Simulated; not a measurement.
# In2GaAs3: P on a In site

Aim: put P on a In site into a supercell of In2GaAs3 (I-4m2 host), relax it, and see where its spin, its levels and any extra charge sit.

Program: an electronic-structure code. Level of theory: DFT PBE, scalar-relativistic, plane waves, PAW. These are calculated values, not measurements.

**1. Starting point**

Symmetry: I-4m2, No. 119, tetragonal system. The conventional cell has a = 4.280 Å, b = 4.280 Å, c = 18.120 Å, α = 90.00°, β = 90.00°, γ = 90.00°. Around In (site symmetry 2mm) lie 4 As at 2.66 to 2.67 Å. Ga (site symmetry -4m2) is surrounded by 4 As at 2.54 Å. As (site symmetry -4m2) has 4 In at 2.66 Å in its first shell of neighbours. As (site symmetry 2mm) is surrounded by 2 Ga at 2.54 Å and 2 In at 2.67 Å.

Structure file:

```cif
data_structure
_symmetry_space_group_name_H-M 'I-4m2'
_symmetry_Int_Tables_number 119
_cell_length_a 4.2804
_cell_length_b 4.2804
_cell_length_c 18.1201
_cell_angle_alpha 90.000
_cell_angle_beta 90.000
_cell_angle_gamma 90.000
_cell_volume 331.99
loop_
_atom_site_label
_atom_site_type_symbol
_atom_site_symmetry_multiplicity
_atom_site_Wyckoff_symbol
_atom_site_fract_x
_atom_site_fract_y
_atom_site_fract_z
_atom_site_occupancy
In1 In 4 e 0.00000 0.00000 0.33676 1
Ga1 Ga 2 a 0.00000 0.00000 0.00000 1
As1 As 2 c 0.00000 0.50000 0.25000 1
As2 As 4 f 0.50000 0.00000 0.07548 1
```

The runs take a perfect supercell of 48 atoms; the defect goes to fractional position (0.663, 0.663, 0.168).

**2. The perfect supercell**

input.yaml

```yaml
crystal:
  lattice:
    - [6.420552, -2.140184, -9.060064]
    - [-2.140184, 6.420552, -9.060064]
    - [8.560736, 8.560736, 0.0]
  atoms:
    - { symbol: In, position: [0.663244, 0.663244, 0.168378] }
    - { symbol: In, position: [0.163244, 0.163244, 0.168378] }
    - { symbol: In, position: [0.413244, 0.913244, 0.418378] }
    - { symbol: In, position: [0.913244, 0.413244, 0.418378] }
    - { symbol: In, position: [0.163244, 0.163244, 0.668378] }
    - { symbol: In, position: [0.663244, 0.663244, 0.668378] }
    - { symbol: In, position: [0.913244, 0.413244, 0.918378] }
    - { symbol: In, position: [0.413244, 0.913244, 0.918378] }
    - { symbol: In, position: [0.586756, 0.086756, 0.081622] }
    - { symbol: In, position: [0.086756, 0.586756, 0.081622] }
    - { symbol: In, position: [0.336756, 0.336756, 0.331622] }
    - { symbol: In, position: [0.836756, 0.836756, 0.331622] }
    - { symbol: In, position: [0.086756, 0.586756, 0.581622] }
    - { symbol: In, position: [0.586756, 0.086756, 0.581622] }
    - { symbol: In, position: [0.836756, 0.836756, 0.831622] }
    - { symbol: In, position: [0.336756, 0.336756, 0.831622] }
    - { symbol: Ga, position: [0.0, 0.0, 0.0] }
    - { symbol: Ga, position: [0.5, 0.5, 0.0] }
    - { symbol: Ga, position: [0.75, 0.25, 0.25] }
    - { symbol: Ga, position: [0.25, 0.75, 0.25] }
    - { symbol: Ga, position: [0.5, 0.5, 0.5] }
    - { symbol: Ga, position: [0.0, 0.0, 0.5] }
    - { symbol: Ga, position: [0.25, 0.75, 0.75] }
    - { symbol: Ga, position: [0.75, 0.25, 0.75] }
    - { symbol: As, position: [0.125, 0.375, 0.0] }
    - { symbol: As, position: [0.625, 0.875, 0.0] }
    - { symbol: As, position: [0.875, 0.625, 0.25] }
    - { symbol: As, position: [0.375, 0.125, 0.25] }
    - { symbol: As, position: [0.625, 0.875, 0.5] }
    - { symbol: As, position: [0.125, 0.375, 0.5] }
    - { symbol: As, position: [0.375, 0.125, 0.75] }
    - { symbol: As, position: [0.875, 0.625, 0.75] }
    - { symbol: As, position: [0.299527, 0.549526, 0.162737] }
    - { symbol: As, position: [0.799527, 0.049527, 0.162737] }
    - { symbol: As, position: [0.049524, 0.799523, 0.412738] }
    - { symbol: As, position: [0.549524, 0.299524, 0.412738] }
    - { symbol: As, position: [0.799524, 0.049523, 0.662738] }
    - { symbol: As, position: [0.299524, 0.549524, 0.662738] }
    - { symbol: As, position: [0.549524, 0.299523, 0.912738] }
    - { symbol: As, position: [0.049524, 0.799524, 0.912738] }
    - { symbol: As, position: [0.200476, 0.950477, 0.087262] }
    - { symbol: As, position: [0.700476, 0.450476, 0.087262] }
    - { symbol: As, position: [0.950476, 0.200477, 0.337262] }
    - { symbol: As, position: [0.450476, 0.700476, 0.337262] }
    - { symbol: As, position: [0.700476, 0.450477, 0.587262] }
    - { symbol: As, position: [0.200476, 0.950476, 0.587262] }
    - { symbol: As, position: [0.450476, 0.700477, 0.837262] }
    - { symbol: As, position: [0.950476, 0.200476, 0.837262] }
basis:
  ecutwfc: 420
  fft_grid_basis: typed
kpoints:
  mp_grid: { grid: [1, 1, 1] }
hamiltonian:
  xc: pbe
  pseudopotentials: { kind: paw }
scf:
  occupations: { method: gaussian, width: 0.05 }
output:
  forces: true
  stress: false
  eigenvalues: true
  bader: false
  write_density: true
  volumetric_format: npy
```

The run is started by

```
$ dft run input.yaml --threads 8 --pin off --max-ram 16384MiB --backend cpu --events-out ev --progress --plain --runs-dir out
```

Output, shortened:

```text
Warning: the atoms were moved onto the symmetric positions of the space group found under crystal.symmetry.tolerance 1.0e-5 (fractional; no operation is sought that the atoms, as they stand in a round, miss by more than twice it, and no atom is moved by as much as it), and the run uses [...]
Warning: RAYON_NUM_THREADS=8 ignored (pool sized by the plan → 8); use --threads N
[...]
Pseudopotentials: kind: paw
Pseudopotential: In, paw, valence charge 13, recommended cutoff 420 eV (normal), In.paw
Pseudopotential: Ga, paw, valence charge 13, recommended cutoff 420 eV (normal), Ga.paw
Pseudopotential: As, paw, valence charge 15, recommended cutoff 420 eV (normal), As.paw
Functional definition: PBE
[...]
Crystal: 48 atoms, lattice volume = 1327.955 Å³
[...]
SCF iter   1: F=—  HF=-236387.146060 eV  |F-HF|=—  |Δ(HF+E_count)|=         —  Δρ=2.45e-3  dr2=1.45e-1  ethr=1.77e-3  ⟨swp⟩=6.0  Hψ=1460  notcnv=0
[...]
SCF iter  10: F=-236387.084229 eV  HF=-236387.084229 eV  |F-HF|=4.13e-8  |Δ(HF+E_count)|=   1.37e-8  Δρ=9.17e-7  dr2=4.71e-8  ethr=1.49e-11  ⟨swp⟩=3.0  Hψ=920  notcnv=0
[...]
SCF converged after 10 iterations
Free energy (F): -236387.084229 eV
[...]
E sigma→0 (E₀):  -236387.051188 eV
Entropy (-TS):   -0.066083 eV (-1.377 meV/atom)
Fermi energy:    7.143660 eV
[...]
--- Forces (eV/Å), atoms counted from 1 ---
  atom   1  In    -0.01025252    -0.00283921     0.02224339
  atom   2  In    -0.01025252    -0.00283921     0.02224339
  atom   3  In    -0.01025252    -0.00283921     0.02224339
  atom   4  In    -0.01025252    -0.00283921     0.02224339
  atom   5  In    -0.01025252    -0.00283921     0.02224339
  atom   6  In    -0.01025252    -0.00283921     0.02224339
  atom   7  In    -0.01025252    -0.00283921     0.02224339
  atom   8  In    -0.01025252    -0.00283921     0.02224339
[...]
--- Band table (eV) ---
[...]
```

It took 8.2 s on 8 threads of Arm Neoverse V2, shared host; peak memory 1.9 GiB.

**3. Relaxing the defect cell**


Changes to input.yaml since step 2:

```diff
@@ -6,3 +6,3 @@
   atoms:
-    - { symbol: In, position: [0.663244, 0.663244, 0.168378] }
+    - { symbol: P, position: [0.6564446319, 0.6687369983, 0.1665756359], spin: 0.5 }
     - { symbol: In, position: [0.163244, 0.163244, 0.168378] }
@@ -31,4 +31,4 @@
     - { symbol: As, position: [0.125, 0.375, 0.0] }
-    - { symbol: As, position: [0.625, 0.875, 0.0] }
-    - { symbol: As, position: [0.875, 0.625, 0.25] }
+    - { symbol: As, position: [0.627554579, 0.8737804354, -0.005277512], spin: 0.5 }
+    - { symbol: As, position: [0.8761894374, 0.6297434768, 0.2491581445], spin: 0.5 }
     - { symbol: As, position: [0.375, 0.125, 0.25] }
@@ -47,5 +47,5 @@
     - { symbol: As, position: [0.200476, 0.950477, 0.087262] }
-    - { symbol: As, position: [0.700476, 0.450476, 0.087262] }
+    - { symbol: As, position: [0.7007726037, 0.444363088, 0.0876619194], spin: 0.5 }
     - { symbol: As, position: [0.950476, 0.200477, 0.337262] }
-    - { symbol: As, position: [0.450476, 0.700476, 0.337262] }
+    - { symbol: As, position: [0.4544701858, 0.6951658344, 0.3406978746], spin: 0.5 }
     - { symbol: As, position: [0.700476, 0.450477, 0.587262] }
@@ -54,2 +54,4 @@
     - { symbol: As, position: [0.950476, 0.200476, 0.837262] }
+magnetization:
+  spin_polarized: true
 basis:
@@ -67,5 +69,10 @@
   stress: false
-  eigenvalues: true
+  eigenvalues: false
   bader: false
-  write_density: true
+  write_density: false
   volumetric_format: npy
+  populations: true
+relax:
+  adjacent_minimum: "off"
+  max_steps: 30
+  f_tol: 0.05
```

The run is started by

```
$ dft run input.yaml --threads 8 --pin off --max-ram 16384MiB --backend cpu --events-out ev --progress --plain --runs-dir out
```

Output:

```text
settings of this run that can trade accuracy for cost: output.eigenvalues: false. Do not mix this run's numbers with those of runs without the same settings; the input reference describes each key
Warning: RAYON_NUM_THREADS=8 ignored (pool sized by the plan → 8); use --threads N
Engine: dft, aarch64-unknown-linux-gnu
Pseudopotentials: kind: paw
Pseudopotential: P, paw, valence charge 5, recommended cutoff 420 eV (normal), P.paw
Pseudopotential: In, paw, valence charge 13, recommended cutoff 420 eV (normal), In.paw
Pseudopotential: Ga, paw, valence charge 13, recommended cutoff 420 eV (normal), Ga.paw
Pseudopotential: As, paw, valence charge 15, recommended cutoff 420 eV (normal), As.paw
Functional definition: PBE
  parameter kappa = 0.804
  parameter beta = 0.06672455060314922
  exchange = pbe_x(kappa = kappa, mu = beta*pi^2/3)
  correlation = pbe_c(beta = beta)
Crystal: 48 atoms, lattice volume = 1327.955 Å³
Basis set: ecut = 420 eV, 25897 PW (Γ), exchange–correlation on 160×160×162 points (8 copies of the dense FFT grid, shifted against one another)
Bands: 400, of which v1, the nominal top of the filled ones, is band 332 counted from 1 (331 counted from 0)
Symmetry: 1 space group operations
Space group: P1 (ITA 1), of the structure as read, at distance tolerance 1.1e-4 Å
Magnetic group: BNS 1.1 (UNI 1), of the structure as read, at distance tolerance 1.1e-4 Å
k-points: 1
Non-local potential: P, projectors of the file, l = 0: 2, l = 1: 2, l = 2: 2
Non-local potential: In, projectors of the file, l = 0: 2, l = 1: 2, l = 2: 2, l = 3: 2
Non-local potential: Ga, projectors of the file, l = 0: 2, l = 1: 2, l = 2: 3, l = 3: 1
Non-local potential: As, projectors of the file, l = 0: 2, l = 1: 2, l = 2: 3, l = 3: 1
PAW form: soft (Blöchl's): semilocal exchange-correlation on the pseudo side does not see the compensation charge
PAW one-centre angular grid: P, 110 points (default); XC on 64 Gauss nodes
PAW one-centre angular grid: In, 590 points (default); XC on 64 Gauss nodes
PAW one-centre angular grid: Ga, 590 points (default); XC on 64 Gauss nodes
PAW one-centre angular grid: As, 590 points (default); XC on 64 Gauss nodes
Initial density: superposition of atomic densities (chi_scale 0.1, normalization cell)
Starting moments: Σ|m| = 2.5 μB on 5 of 48 sites
Initial wavefunctions: pseudopotential atomic-orbital guess
Functional: x = pbe(κ = 0.804, μ = 0.2195149727645171), c = pbe(β = 0.06672455060314922)
SCF iter   1: F=—  HF=-231548.296859 eV  |F-HF|=—  |Δ(HF+E_count)|=         —  Δρ=1.91e-2 (↑1.91e-2 ↓1.89e-2)  dr2=2.21e1  dr2_m=1.27e0  M=0.000 μB ∫|m|=0.346 μB  β_m=0.30  ethr=3.10e-3  ⟨swp⟩=6.0  Hψ=3048  notcnv=0
preconditioner: auto → Resta (q_TF=auto, 2.431 Å⁻¹)  ε∞=3.5  [insulator: Δε(μ)=0.521 eV  Ē_g=13.228 eV  σ=0.050 eV  W_gap=1.00  n_scr=332 (ndim 8)  ℏωp=21.0 eV  f_vac=0.016  D(μ)=0.00/eV (n_scr^D=0)  ε∞_Penn≈3.5]
spin=Collinear: Resta preconditioning applied to the charge; magnetization (m = ρ↑ − ρ↓) channel mixes plain (no charge-response kernel on spin).
SCF iter   2: F=—  HF=-231544.895242 eV  |F-HF|=—  |Δ(HF+E_count)|=    3.40e0  Δρ=1.36e-2 (↑1.36e-2 ↓1.36e-2)  dr2=9.16e0  dr2_m=6.28e-1  M=0.000 μB ∫|m|=0.272 μB  β_m=0.30  ethr=3.10e-3  ⟨swp⟩=2.0  Hψ=930  notcnv=0  defer=126
SCF iter   3: F=—  HF=-231543.172568 eV  |F-HF|=—  |Δ(HF+E_count)|=    1.72e0  Δρ=6.93e-3 (↑6.65e-3 ↓6.93e-3)  dr2=1.06e0  dr2_m=3.09e-1  M=0.122 μB ∫|m|=0.221 μB  β_m=0.30  ethr=1.38e-3  ⟨swp⟩=2.5  Hψ=877  notcnv=0  defer=126
SCF iter   4: F=—  HF=-231543.157655 eV  |F-HF|=—  |Δ(HF+E_count)|=   1.49e-2  Δρ=3.88e-3 (↑3.88e-3 ↓3.87e-3)  dr2=1.90e-1  dr2_m=1.54e-1  M=0.034 μB ∫|m|=0.152 μB  β_m=0.30  ethr=1.59e-4  ⟨swp⟩=4.0  Hψ=1557  notcnv=0  defer=126
SCF iter   5: F=—  HF=-231543.193008 eV  |F-HF|=—  |Δ(HF+E_count)|=   3.54e-2  Δρ=2.70e-3 (↑2.60e-3 ↓2.70e-3)  dr2=5.65e-2  dr2_m=7.65e-2  M=0.051 μB ∫|m|=0.126 μB  β_m=0.30  ethr=2.85e-5  ⟨swp⟩=2.0  Hψ=807  notcnv=0  defer=126
[... 114 lines left out ...]
    - { symbol: Ga, position: [0.7492944318571007, 0.2553750890306994, 0.25553684141125094] }
    - { symbol: Ga, position: [0.2513443152486626, 0.7501986180158748, 0.2428913886894068] }
    - { symbol: Ga, position: [0.506830388800228, 0.49683913591299944, 0.49785723470186083] }
    - { symbol: Ga, position: [0.0001782929861431923, -0.004396723242411137, 0.5020001704060917] }
    - { symbol: Ga, position: [0.24941719758226522, 0.750204657373819, 0.7470059836916001] }
    - { symbol: Ga, position: [0.7514252978707465, 0.24766312278709202, 0.7529520438590651] }
    - { symbol: As, position: [0.12830168477521306, 0.37414163623106744, -0.002188655467280781] }
    - { symbol: As, position: [0.6257573751494147, 0.8559221304493613, 0.016266315309842017] }
    - { symbol: As, position: [0.8514440302199994, 0.6309796587844992, 0.24349277714703965] }
    - { symbol: As, position: [0.37362061762029963, 0.12615749731792397, 0.2500102994443581] }
    - { symbol: As, position: [0.6288382693058805, 0.8748794433239813, 0.49983277130828196] }
    - { symbol: As, position: [0.12095086188633278, 0.37593429778003007, 0.49818124479215936] }
    - { symbol: As, position: [0.3781875688479544, 0.12172762661855158, 0.7539909831821958] }
    - { symbol: As, position: [0.8757880324707451, 0.624932227361341, 0.7480181337355769] }
    - { symbol: As, position: [0.2925951614093042, 0.549921239062682, 0.16291921103099563] }
    - { symbol: As, position: [0.8005914784765037, 0.0580885046262094, 0.1619998235369802] }
    - { symbol: As, position: [0.05485444846623383, 0.7969465996763858, 0.408548929606087] }
    - { symbol: As, position: [0.5484778026576445, 0.2995306229258578, 0.4143957783592236] }
    - { symbol: As, position: [0.800717875420518, 0.047093517084641934, 0.6675800557504786] }
    - { symbol: As, position: [0.3032741186123375, 0.5511808692768858, 0.6575821017433259] }
    - { symbol: As, position: [0.5539084373166151, 0.29688047720879174, 0.9173283766382818] }
    - { symbol: As, position: [0.05011698852986618, 0.8029065645118567, 0.9122290967002264] }
    - { symbol: As, position: [0.19798316155490747, 0.9520791881366175, 0.08585611958575623] }
    - { symbol: As, position: [0.6934224813284613, 0.469404306817951, 0.09402560730515519] }
    - { symbol: As, position: [0.9506632777201756, 0.19709376169018095, 0.3393033569184211] }
    - { symbol: As, position: [0.4653166036701497, 0.698160380368716, 0.32250803126824645] }
    - { symbol: As, position: [0.7007474247476873, 0.4479515249278058, 0.589491459257582] }
    - { symbol: As, position: [0.2036791335903811, 0.9470290101418286, 0.5833403709460139] }
    - { symbol: As, position: [0.4482066982933994, 0.6978499300158392, 0.8358401260799376] }
    - { symbol: As, position: [0.9502645306436305, 0.2038830397555781, 0.837780136894638] }
--- Löwdin populations: 48 sites ---
  site symbol       q [e]    m [muB]
     0      P      4.6882     0.0000
     1     In     12.7104     0.0000
     2     In     12.7319     0.0000
     3     In     12.7320     0.0000
     4     In     12.7260     0.0000
     5     In     12.7144    -0.0000
     6     In     12.7302    -0.0000
     7     In     12.7317    -0.0000
     8     In     12.7289    -0.0000
     9     In     12.7330     0.0000
    10     In     12.7170     0.0000
    11     In     12.7306     0.0000
    12     In     12.7235     0.0000
    13     In     12.7239    -0.0000
    14     In     12.7264    -0.0000
    15     In     12.7221     0.0000
    16     Ga     12.9172    -0.0000
    17     Ga     12.9337     0.0000
    18     Ga     12.9318     0.0000
    19     Ga     12.9292     0.0000
    20     Ga     12.9242     0.0000
    21     Ga     12.9261    -0.0000
    22     Ga     12.9221    -0.0000
    23     Ga     12.9243    -0.0000
    24     As     15.2630     0.0000
    25     As     15.1539     0.0000
    26     As     15.1531    -0.0000
    27     As     15.2649    -0.0000
    28     As     15.2651     0.0000
    29     As     15.2646    -0.0000
    30     As     15.2622    -0.0000
    31     As     15.2663     0.0000
    32     As     15.1428     0.0000
    33     As     15.1539    -0.0000
    34     As     15.1508    -0.0000
    35     As     15.1442     0.0000
    36     As     15.1513     0.0000
    37     As     15.1523    -0.0000
    38     As     15.1514    -0.0000
    39     As     15.1545    -0.0000
    40     As     15.1489    -0.0000
    41     As     15.0449    -0.0000
    42     As     15.1470    -0.0000
    43     As     15.0481    -0.0000
    44     As     15.1518     0.0000
    45     As     15.1417    -0.0000
    46     As     15.1494    -0.0000
    47     As     15.1436     0.0000
  spilling = 0.001433 (of n_electrons = 664.000000)
settings of this run that can trade accuracy for cost: output.eigenvalues: false. Do not mix this run's numbers with those of runs without the same settings; the input reference describes each key
```

Wall time 71 s (8 threads of Arm Neoverse V2, shared host); peak memory 3 GiB.

```
step  energy from step 1 (eV)  largest force component (eV/Å)
   1                    0.000                           1.160
   2                   -0.775                           0.484
   3                   -0.901                           0.260
   4                   -0.907                           0.442
   5                   -0.934                           0.063
   6                   -0.935                           0.015
```

(Part 1 of 3 ends here.)
